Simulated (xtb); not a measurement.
# GFN0-xTB run of C4H7NO (2-methyloxazoline)

Aim: the electronic atomisation energy of C4H7NO (2-methyloxazoline) at GFN0-xTB, from 5 runs. 

Program for the calculation: xtb 6.7.1.

10 further runs of the same task are left out: 10 set aside as unsound or not needed.

**Experimental background.**

CRC Handbook of Chemistry and Physics quotes, for the gas at 298.15 K: atomisation enthalpy 5245.64 kJ/mol.

How close the calculation comes is told below.

**1. The structure to begin with**

C4H7NO has 13 atoms, charge 0, and is taken as a singlet. As SMILES, `CC1=NCCO1`. The coordinates come from a PBE0-D4/def2-TZVP relaxation.

Bond lengths: C1–C2 1.480 Å, C2–N3 1.265 Å, N3–C4 1.458 Å, C4–C5 1.539 Å, C2–O6 1.357 Å, C5–O6 1.435 Å, C1–H7 1.087 Å, C1–H8 1.092 Å, C1–H9 1.092 Å, C4–H10 1.093 Å, C4–H11 1.093 Å, C5–H12 1.092 Å, C5–H13 1.092 Å. Some angles: C1–C2–N3 126.6°, C1–C2–O6 114.9°, N3–C2–O6 118.5°, C2–N3–C4 106.8°, N3–C4–C5 104.8°, C4–C5–O6 103.8°, C2–O6–C5 106.1°, C2–C1–H7 109.6°, C2–C1–H8 110.1°, C2–C1–H9 110.1°.

**2. Energy and forces at GFN0-xTB**

The input, start.xyz:

```xyz
13

C     -1.359820    -0.816450     1.439010
C     -0.377510    -0.344290     0.437550
N      0.524080    -1.035830    -0.117470
C      1.239190    -0.145560    -1.023300
C      0.543370     1.217660    -0.863660
O     -0.484280     0.966720     0.105630
H     -1.197090    -1.872220     1.640680
H     -2.375960    -0.662720     1.069020
H     -1.258220    -0.243200     2.363190
H      2.297590    -0.110470    -0.751630
H      1.180300    -0.529250    -2.045330
H      0.070050     1.576310    -1.779680
H      1.198290     1.999320    -0.474030
```

Launch:

```sh
$ xtb start.xyz --grad --json --gfn 0 > xtb.out
```

Output:

```text
* xtb version 6.7.1
[...]
          :  # basis functions                  38          :
[...]
          :  # electrons                        34          :
[...]
 Zeroth order Hamiltonian       ...        0 min,  0.000 sec ( 12.004%)
[...]
         ::                     SUMMARY                     ::
         :::::::::::::::::::::::::::::::::::::::::::::::::::::
         :: total energy             -18.576331640587 Eh    ::
         :: gradient norm              0.079108627296 Eh/a0 ::
         :: HOMO-LUMO gap              4.422786866391 eV    ::
         ::.................................................::
         :: H0 energy                -18.676379269141 Eh    ::
         :: repulsion energy           0.227296744085 Eh    ::
         :: electrostat energy        -0.075345606150 Eh    ::
         :: -> Gsolv                   0.000000000000 Eh    ::
         ::    -> Gsasa                0.000000000000 Eh    ::
         ::    -> Gshift               0.000000000000 Eh    ::
         :: dispersion energy         -0.003511470577 Eh    ::
         :: short-range corr.         -0.048392038804 Eh    ::
         :: add. restraining           0.000000000000 Eh    ::
         :: total charge              -0.000000000000 e     ::
         :::::::::::::::::::::::::::::::::::::::::::::::::::::
[...]
        17        2.0000           -0.4113838             -11.1943 (HOMO)
        18                         -0.2488494              -6.7715 (LUMO)
[...]
          | TOTAL ENERGY              -18.576331640587 Eh   |
          | GRADIENT NORM               0.079108627296 Eh/α |
          | HOMO-LUMO GAP               4.422786866391 eV   |
           -------------------------------------------------
[...]
```

Standard error:

```text
normal termination of xtb
```

It took 0.029 s on 1 thread of Intel Xeon Platinum 8559C (Emerald Rapids), shared host.

**3. The C atom: a single-point energy at GFN0-xTB**

The input, .CHRG:

```
0
```

The input, .UHF:

```
2
```

The input, geom.xyz:

```xyz
1

C      0.00000     0.00000     0.00000
```

Run the same way, it converges to -1.87986 Eh (log not shown).

**4. The H atom: a single-point energy at GFN0-xTB**

The input, start.xyz:

```xyz
1

H      0.000000     0.000000     0.000000
```

Launch:

```sh
$ xtb start.xyz --gfn 0 --scc --json -c 0 -u 1 -P 1 > out.txt 2> xtb.err
```

Output:

```text
* xtb version 6.7.1
[...]
          :  # basis functions                   2          :
[...]
          :  # electrons                         1          :
[...]
 Zeroth order Hamiltonian       ...        0 min,  0.000 sec ( 19.251%)
[...]
         ::                     SUMMARY                     ::
         :::::::::::::::::::::::::::::::::::::::::::::::::::::
         :: total energy              -0.438138811313 Eh    ::
         :: gradient norm              0.000000000000 Eh/a0 ::
         :: HOMO-LUMO gap              9.116254400000 eV    ::
         ::.................................................::
         :: H0 energy                 -0.438138811313 Eh    ::
         :: repulsion energy           0.000000000000 Eh    ::
         :: electrostat energy        -0.000000000000 Eh    ::
         :: -> Gsolv                   0.000000000000 Eh    ::
         ::    -> Gsasa                0.000000000000 Eh    ::
         ::    -> Gshift               0.000000000000 Eh    ::
         :: dispersion energy          0.000000000000 Eh    ::
         :: short-range corr.          0.000000000000 Eh    ::
         :: add. restraining           0.000000000000 Eh    ::
         :: total charge              -0.000000000000 e     ::
         :::::::::::::::::::::::::::::::::::::::::::::::::::::
[...]
         1        1.0000           -0.4381388             -11.9224 (HOMO)
         2                         -0.1031226              -2.8061 (LUMO)
[...]
          | TOTAL ENERGY               -0.438138811313 Eh   |
          | GRADIENT NORM               0.000000000000 Eh/α |
          | HOMO-LUMO GAP               9.116254400000 eV   |
           -------------------------------------------------
[...]
```

Standard error:

```text
normal termination of xtb
```

Run time: 0.029 s. Hardware: 1 thread of Intel Xeon Platinum 8559C (Emerald Rapids), shared host.

**5. The N atom: a single-point energy at GFN0-xTB**

The input, struc.xyz:

```xyz
1
start
N      0.00000     0.00000     0.00000
```

Launch:

```sh
$ xtb struc.xyz --json -u 3 --gfn 0 --scc | tee out.txt
```

Output:

```text
* xtb version 6.7.1
[...]
          :  # basis functions                   4          :
[...]
          :  # electrons                         5          :
[...]
 Zeroth order Hamiltonian       ...        0 min,  0.000 sec ( 19.260%)
[...]
         ::                     SUMMARY                     ::
         :::::::::::::::::::::::::::::::::::::::::::::::::::::
         :: total energy              -2.657003260479 Eh    ::
         :: gradient norm              0.000000000000 Eh/a0 ::
         :: HOMO-LUMO gap              0.000000000000 eV    ::
         ::.................................................::
         :: H0 energy                 -2.657003260479 Eh    ::
         :: repulsion energy           0.000000000000 Eh    ::
         :: electrostat energy         0.000000000000 Eh    ::
         :: -> Gsolv                   0.000000000000 Eh    ::
         ::    -> Gsasa                0.000000000000 Eh    ::
         ::    -> Gshift               0.000000000000 Eh    ::
         :: dispersion energy          0.000000000000 Eh    ::
         :: short-range corr.          0.000000000000 Eh    ::
         :: add. restraining           0.000000000000 Eh    ::
         :: total charge               0.000000000000 e     ::
         :::::::::::::::::::::::::::::::::::::::::::::::::::::
[...]
         4        1.0000           -0.4240533             -11.5391 (HOMO)
      -------------------------------------------------------------
[...]
          | TOTAL ENERGY               -2.657003260479 Eh   |
          | GRADIENT NORM               0.000000000000 Eh/α |
          | HOMO-LUMO GAP              11.539077200000 eV   |
           -------------------------------------------------
[...]
```

Standard error:

```text
normal termination of xtb
```

Run time: 0.025 s. Hardware: 1 thread of Intel Xeon Platinum 8559C (Emerald Rapids), shared host.

**6. The O atom: the energy at GFN0-xTB**

The input, input.inp:

```
$chrg 0
$spin 2
$end
```

The input, struc.tmol:

```
$coord
      0.000000000000      0.000000000000      0.000000000000  o
$end
```

Run the same way, it converges to -3.06034 Eh (log not shown).

**7. Results**

Level: GFN0-xTB.

| quantity | value |
| --- | --- |
| molecule: total energy | -18.57633 Eh |
| molecule: dipole moment | 3.99 D |
| molecule: HOMO energy | -11.19 eV |
| molecule: LUMO energy | -6.77 eV |
| molecule: HOMO–LUMO gap | 4.42 eV |
| molecule: dispersion energy | -9.22 kJ/mol |
| molecule: largest force on an atom | 3.150 eV/Å |
| molecule: mean polarisability (D4 model) | 59.1 bohr³ |
| C atom: total energy | -1.87986 Eh |
| C atom: dipole moment | 0.00 D |
| C atom: HOMO energy (partly filled) | -9.80 eV |
| C atom: LUMO energy | -9.80 eV |
| C atom: mean polarisability (D4 model) | 12.3 bohr³ |
| H atom: total energy | -0.43814 Eh |
| H atom: dipole moment | 0.00 D |
| H atom: HOMO energy (partly filled) | -11.92 eV |
| H atom: mean polarisability (D4 model) | 5.0 bohr³ |
| N atom: total energy | -2.65700 Eh |
| N atom: dipole moment | 0.00 D |
| N atom: HOMO energy (partly filled) | -11.54 eV |
| N atom: mean polarisability (D4 model) | 7.5 bohr³ |
| O atom: total energy | -3.06034 Eh |
| O atom: dipole moment | 0.00 D |
| O atom: HOMO energy (partly filled) | -11.84 eV |
| O atom: mean polarisability (D4 model) | 5.2 bohr³ |
| electronic atomisation energy | 61.840 eV |

In words: The method runs without spin polarisation, so open shells lack the exchange term that lowers high spin: such energies come out too high. The largest force (molecule) is 3.15 eV/Å: the shape isn't a stationary point for this species at this level. Taking the molecule apart into free atoms costs 61.84 eV (5967 kJ/mol), before zero-point energy and without spin-orbit coupling. With the thermal term of GFN1-xTB and the atoms' spin-orbit lowering this is an atomisation enthalpy of 5747 kJ/mol at 298 K; the measured one is 5246 kJ/mol (CRC Handbook of Chemistry and Physics), an error of +501 kJ/mol. Tight-binding and semi-empirical models aren't fitted to free atoms, so this value can be far from the true one.
